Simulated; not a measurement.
# Al₂FH₇Si₂: a spread of methods and bases, part 2 of 2

Gaussian basis; the settings change from run to run.

## (6) revPBE0/cc-pVTZ

This run has unrestricted orbitals, D4 dispersion, high accuracy.

in.yaml

```yaml
crystal:
  periodic: [false, false, false]
  atoms:
    - {symbol: F, position_ang: [-1.885755, 0.173697, 0.048000]}
    - {symbol: Al, position_ang: [-1.183643, 0.204439, 1.641410]}
    - {symbol: Si, position_ang: [1.172456, -0.260027, 1.302095]}
    - {symbol: Si, position_ang: [1.239261, 0.398908, -0.949275]}
    - {symbol: Al, position_ang: [-1.045914, -0.267835, -1.666086]}
    - {symbol: H, position_ang: [-2.315664, 0.546816, 2.685789]}
    - {symbol: H, position_ang: [2.042537, 0.381898, 2.326388]}
    - {symbol: H, position_ang: [1.281300, -1.742127, 1.447605]}
    - {symbol: H, position_ang: [2.434813, -0.204480, -1.606363]}
    - {symbol: H, position_ang: [1.464921, 1.876609, -0.884914]}
    - {symbol: H, position_ang: [-1.279400, -1.844901, -1.656264]}
    - {symbol: H, position_ang: [-1.847913, 0.681804, -2.654283]}
basis:
  gaussian: {orbitals: cc-pVTZ}
magnetization: {spin_polarized: true, initial_magnetization: 0}
hamiltonian: {xc: {name: revPBE0}, dispersion: d4}
accuracy: high
```

Command:

```
dft run in.yaml --threads 4 --pin off --events-out ev --progress --plain --max-ram 10444MiB
```

Standard output, shortened:

```text
Functional definition: revPBE0
  name "revPBE0"
  cite "Zhang & Yang, Phys. Rev. Lett. 80, 890 (1998) doi:10.1103/PhysRevLett.80.890"
  cite "Adamo & Barone, J. Chem. Phys. 110, 6158 (1999) doi:10.1063/1.478522"
  cite "Perdew, Burke & Ernzerhof, Phys. Rev. Lett. 77, 3865 (1996) doi:10.1103/PhysRevLett.77.3865"
[...]
4700 factors; integrals over basis functions are off by at most 3.7e-9 eV
[...]
mean field -31777.05472289 eV, -1167.7852218049 hartree, gradient 8.5e-8 eV, S^2 0.000000; 0 other end points of the search recorded, 0 dependent functions left out
reference -31777.05472789 eV, -1167.7852219886 hartree; 35, 35 occupied and 229, 229 virtual orbitals, 4700 factors
Total energy: -31777.81519096 eV, -1167.8131684911 hartree
```

Run time: 30 s. Hardware: 4 threads of Arm Neoverse V1, shared host; peak memory 2.6 GiB.

⟨S²⟩ 0.000.

## (7) rPW86-PBE/pcseg-2

Options: a point charge of 0.50 e beside it, rVV10 dispersion.

in.yaml: that of step 6 with these lines changed.

```diff
@@ -16,5 +16,3 @@
 basis:
-  gaussian: {orbitals: cc-pVTZ}
-magnetization: {spin_polarized: true, initial_magnetization: 0}
-hamiltonian: {xc: {name: revPBE0}, dispersion: d4}
-accuracy: high
+  gaussian: {orbitals: pcseg-2, point_charges: [{charge: 0.50, position_ang: [7.225, 0.222, 0.851]}]}
+hamiltonian: {xc: {name: rPW86-PBE}, dispersion: rvv10}
```

Launched as before.

Standard output, shortened:

```text
Functional definition: rPW86-PBE+rVV10
  name "rPW86-PBE+rVV10"
  cite "Murray, Lee & Langreth, J. Chem. Theory Comput. 5, 2754 (2009) doi:10.1021/ct900365q"
  cite "Perdew, Burke & Ernzerhof, Phys. Rev. Lett. 77, 3865 (1996) doi:10.1103/PhysRevLett.77.3865"
  cite "Vydrov & Van Voorhis, J. Chem. Phys. 133, 244103 (2010) doi:10.1063/1.3521275"
  cite "Sabatini, Gorni & de Gironcoli, Phys. Rev. B 87, 041108(R) (2013) doi:10.1103/PhysRevB.87.041108"
  parent "pbe"
[...]
1555 factors; their error is unknown
[...]
mean field -31813.59946372 eV, -1169.1282162596 hartree, gradient 4.1e-5 eV, S^2 0.000000; 0 other end points of the search recorded, 0 dependent functions left out
reference -31813.59964014 eV, -1169.1282227427 hartree; 35, 35 occupied and 229, 229 virtual orbitals, 1555 factors
Total energy: -31813.59964014 eV, -1169.1282227427 hartree
```

Run time: 10 s. Hardware: 4 threads of Arm Neoverse V1, shared host.

## (8) LC-wPBE/cc-pVTZ

in.yaml: that of step 7 with these lines changed.

```diff
@@ -16,3 +16,4 @@
 basis:
-  gaussian: {orbitals: pcseg-2, point_charges: [{charge: 0.50, position_ang: [7.225, 0.222, 0.851]}]}
-hamiltonian: {xc: {name: rPW86-PBE}, dispersion: rvv10}
+  gaussian: {orbitals: cc-pVTZ}
+hamiltonian: {xc: {name: LC-wPBE}}
+output: {forces: true}
```

The command is unchanged.

Standard output, shortened:

```text
Functional definition: LC-wPBE
  name "LC-wPBE"
  cite "Vydrov & Scuseria, J. Chem. Phys. 125, 234109 (2006) doi:10.1063/1.2409292"
  cite "Heyd & Scuseria, J. Chem. Phys. 120, 7274 (2004) doi:10.1063/1.1668634"
  cite "Ernzerhof & Perdew, J. Chem. Phys. 109, 3313 (1998) doi:10.1063/1.476928"
  cite "Perdew, Burke & Ernzerhof, Phys. Rev. Lett. 77, 3865 (1996) doi:10.1103/PhysRevLett.77.3865"
  parent pbe
[...]
1662 factors; their error is unknown
602 factors; integrals over basis functions are off by at most 3.3e-5 eV
[...]
mean field -31772.99383269 eV, -1167.6359868428 hartree, gradient 8.1e-5 eV, S^2 0.000000; 0 other end points of the search recorded, 0 dependent functions left out
[...]
reference -31772.99383271 eV, -1167.6359868432 hartree; 35, 35 occupied and 229, 229 virtual orbitals, 1662 factors
Total energy: -31772.99383271 eV, -1167.6359868432 hartree
[...]
Atom 2 at     1.172456    -0.260027     1.302095 Å, force    -0.098310    -0.015318     0.001510 eV/Å
Atom 3 at     1.239261     0.398908    -0.949275 Å, force     0.006473    -0.015905     0.079639 eV/Å
Atom 4 at    -1.045914    -0.267835    -1.666086 Å, force     0.130133    -0.006271    -0.138214 eV/Å
Atom 5 at    -2.315664     0.546816     2.685789 Å, force     0.068626    -0.027324    -0.050526 eV/Å
Atom 6 at     2.042537     0.381898     2.326388 Å, force    -0.026664    -0.015516    -0.071368 eV/Å
Atom 7 at     1.281300    -1.742127     1.447605 Å, force     0.008779     0.059254    -0.005600 eV/Å
Atom 8 at     2.434813    -0.204480    -1.606363 Å, force    -0.057827     0.025419     0.016751 eV/Å
Atom 9 at     1.464921     1.876609    -0.884914 Å, force    -0.013098    -0.049710    -0.016213 eV/Å
Atom 10 at    -1.279400    -1.844901    -1.656264 Å, force    -0.005061     0.028079     0.000452 eV/Å
Atom 11 at    -1.847913     0.681804    -2.654283 Å, force     0.011363    -0.025565     0.019867 eV/Å
Dipole moment:    -0.047587     0.105286     0.717424 e Å
```

It took 4.7 s on 4 threads of Arm Neoverse V1, shared host; peak memory 0.64 GiB.

Largest force 0.360 eV/Å, dipole 3.49 D.

## (9) CAM-B3LYP/def2-mTZVPP

Set apart from the defaults: D3(BJ) with three-body dispersion.

in.yaml: that of step 8 with these lines changed.

```diff
@@ -16,4 +16,4 @@
 basis:
-  gaussian: {orbitals: cc-pVTZ}
-hamiltonian: {xc: {name: LC-wPBE}}
+  gaussian: {orbitals: def2-mTZVPP}
+hamiltonian: {xc: {name: CAM-B3LYP}, dispersion: d3bjatm}
 output: {forces: true}
```

Same command.

Standard output, shortened:

```text
Functional definition: CAM-B3LYP
  name "CAM-B3LYP"
  cite "Yanai, Tew & Handy, Chem. Phys. Lett. 393, 51 (2004) doi:10.1016/j.cplett.2004.06.011"
  cite "Iikura, Tsuneda, Yanai & Hirao, J. Chem. Phys. 115, 3540 (2001) doi:10.1063/1.1383587"
  cite "Becke, Phys. Rev. A 38, 3098 (1988) doi:10.1103/PhysRevA.38.3098"
  cite "Lee, Yang & Parr, Phys. Rev. B 37, 785 (1988) doi:10.1103/PhysRevB.37.785"
  cite "Vosko, Wilk & Nusair, Can. J. Phys. 58, 1200 (1980) doi:10.1139/p80-159"
[...]
  # Exact exchange under (alpha + beta erf(omega r))/r, Becke's under what is left of 1/r.
[...]
1440 factors; integrals over basis functions are off by at most 1.8e-3 eV
523 factors; integrals over basis functions are off by at most 9.2e-6 eV
[...]
Atom 2 at     1.172456    -0.260027     1.302095 Å, force     0.024668    -0.111449     0.117634 eV/Å
Atom 3 at     1.239261     0.398908    -0.949275 Å, force     0.081217     0.082894    -0.068383 eV/Å
Atom 4 at    -1.045914    -0.267835    -1.666086 Å, force     0.019208    -0.048623    -0.130734 eV/Å
Atom 5 at    -2.315664     0.546816     2.685789 Å, force     0.087674    -0.032879    -0.096736 eV/Å
Atom 6 at     2.042537     0.381898     2.326388 Å, force    -0.091571    -0.066612    -0.115668 eV/Å
Atom 7 at     1.281300    -1.742127     1.447605 Å, force     0.010861     0.156841    -0.000778 eV/Å
Atom 8 at     2.434813    -0.204480    -1.606363 Å, force    -0.122895     0.070409     0.057922 eV/Å
Atom 9 at     1.464921     1.876609    -0.884914 Å, force    -0.008813    -0.150211    -0.027513 eV/Å
Atom 10 at    -1.279400    -1.844901    -1.656264 Å, force     0.009508     0.146902    -0.000330 eV/Å
Atom 11 at    -1.847913     0.681804    -2.654283 Å, force     0.062341    -0.092978     0.088853 eV/Å
Dipole moment:    -0.044305     0.096277     0.698656 e Å
```

It took 3.5 s on 4 threads of Arm Neoverse V1, shared host.

Largest force 0.237 eV/Å, dipole 3.39 D.

## (10) SPW92/aug-cc-pVTZ

This run has charge +1, multiplicity 2, restricted open-shell orbitals.

in.yaml: that of step 9 with these lines changed.

```diff
@@ -16,4 +16,6 @@
 basis:
-  gaussian: {orbitals: def2-mTZVPP}
-hamiltonian: {xc: {name: CAM-B3LYP}, dispersion: d3bjatm}
+  gaussian: {orbitals: aug-cc-pVTZ}
+total_charge: 1
+magnetization: {spin_polarized: false, initial_magnetization: 1}
+hamiltonian: {xc: {name: SPW92}}
 output: {forces: true}
```

The command is unchanged.

Standard output, shortened:

```text
Functional definition: SPW92
  name "SPW92"
  cite "Dirac, Proc. Camb. Phil. Soc. 26, 376 (1930) doi:10.1017/S0305004100016108"
  cite "Slater, Phys. Rev. 81, 385 (1951) doi:10.1103/PhysRev.81.385"
  cite "Perdew & Wang, Phys. Rev. B 45, 13244 (1992) doi:10.1103/PhysRevB.45.13244"
[...]
2026 factors; their error is unknown
[...]
mean field -31636.15948164 eV, -1162.6074171913 hartree, gradient 8.4e-6 eV, S^2 0.750000; 10 other end points of the search recorded, 0 dependent functions left out
[...]
reference -31636.15955178 eV, -1162.6074197689 hartree; 35, 34 occupied and 372, 373 virtual orbitals, 2026 factors
Total energy: -31636.15955178 eV, -1162.6074197689 hartree
Atom 0 at    -1.885755     0.173697     0.048000 Å, force     0.425042    -0.108326    -0.818711 eV/Å
Atom 1 at    -1.183643     0.204439     1.641410 Å, force    -0.141577     0.092680     0.497610 eV/Å
Atom 2 at     1.172456    -0.260027     1.302095 Å, force    -1.001237    -0.535493     0.570401 eV/Å
Atom 3 at     1.239261     0.398908    -0.949275 Å, force     1.485577     0.491392     0.248978 eV/Å
Atom 4 at    -1.045914    -0.267835    -1.666086 Å, force    -1.591379    -0.449053     0.429383 eV/Å
Atom 5 at    -2.315664     0.546816     2.685789 Å, force     0.038159    -0.026247     0.020273 eV/Å
Atom 6 at     2.042537     0.381898     2.326388 Å, force     0.336039     0.304090    -0.251346 eV/Å
Atom 7 at     1.281300    -1.742127     1.447605 Å, force     0.049096    -0.126288    -0.163999 eV/Å
Atom 8 at     2.434813    -0.204480    -1.606363 Å, force    -0.089478    -0.101172    -0.331041 eV/Å
Atom 9 at     1.464921     1.876609    -0.884914 Å, force    -0.251478     0.140119    -0.258640 eV/Å
Atom 10 at    -1.279400    -1.844901    -1.656264 Å, force     0.426594    -0.131192     0.146179 eV/Å
Atom 11 at    -1.847913     0.681804    -2.654283 Å, force     0.314642     0.449489    -0.089087 eV/Å
Dipole moment:     0.230180     0.069635     0.145678 e Å
```

It took 51 s on 4 threads of Arm Neoverse V1, shared host; peak memory 2.9 GiB.

Largest force 1.708 eV/Å.

## (11) The runs in one table

```tsv
level	charge	multiplicity	geometry	functions	energy (eV)	time
wPBEh/aug-cc-pVTZ	0	1	relaxed	407	-31770.491	20 s
rPW86-PBE/ANO-RCC-VTZP	0	1	relaxed	264	-31873.367	24 s
PBE-QIDH/aug-pcseg-2	-1	2	relaxed	407	-31759.522	2.3 min
RPBE/aug-cc-pVTZ	0	1	relaxed	407	-31783.215	66 s
revPBE0/cc-pVTZ	0	1	relaxed	264	-31777.815	30 s
rPW86-PBE/pcseg-2	0	1	relaxed, point charge	264	-31813.600	10 s
LC-wPBE/cc-pVTZ	0	1	relaxed	264	-31772.994	4.7 s
CAM-B3LYP/def2-mTZVPP	0	1	relaxed	157	-31783.491	3.5 s
SPW92/aug-cc-pVTZ	1	2	relaxed	407	-31636.160	51 s
```

## (12) What came out

This closing draws on all 2 parts.

```
                                         quantity                          value
                                             runs                              9
                                         quickest   CAM-B3LYP/def2-mTZVPP, 3.5 s
                                          slowest  PBE-QIDH/aug-pcseg-2, 2.3 min
spread of total energies, same state and geometry                       102.9 eV
                  dipole, same state and geometry                 3.17 to 3.49 D
```

In words: PBE-QIDH/aug-pcseg-2 took 39 times as long as CAM-B3LYP/def2-mTZVPP. The jobs differ in tasks and options as well as level. The totals spread over 103 eV; they can't be compared across methods or bases. Some of these runs are scalar-relativistic and others not, which shifts the totals of all-electron atoms past neon by eV; core potentials, where a basis has them, take the core out of the total altogether. At the PBE0-D4/def2-TZVP geometry and in the same state, runs without warnings or point charges leave forces up to 0.63 eV/Å (RPBE/aug-cc-pVTZ). At that geometry and state the dipole changes by 10 % between the lowest and highest value.
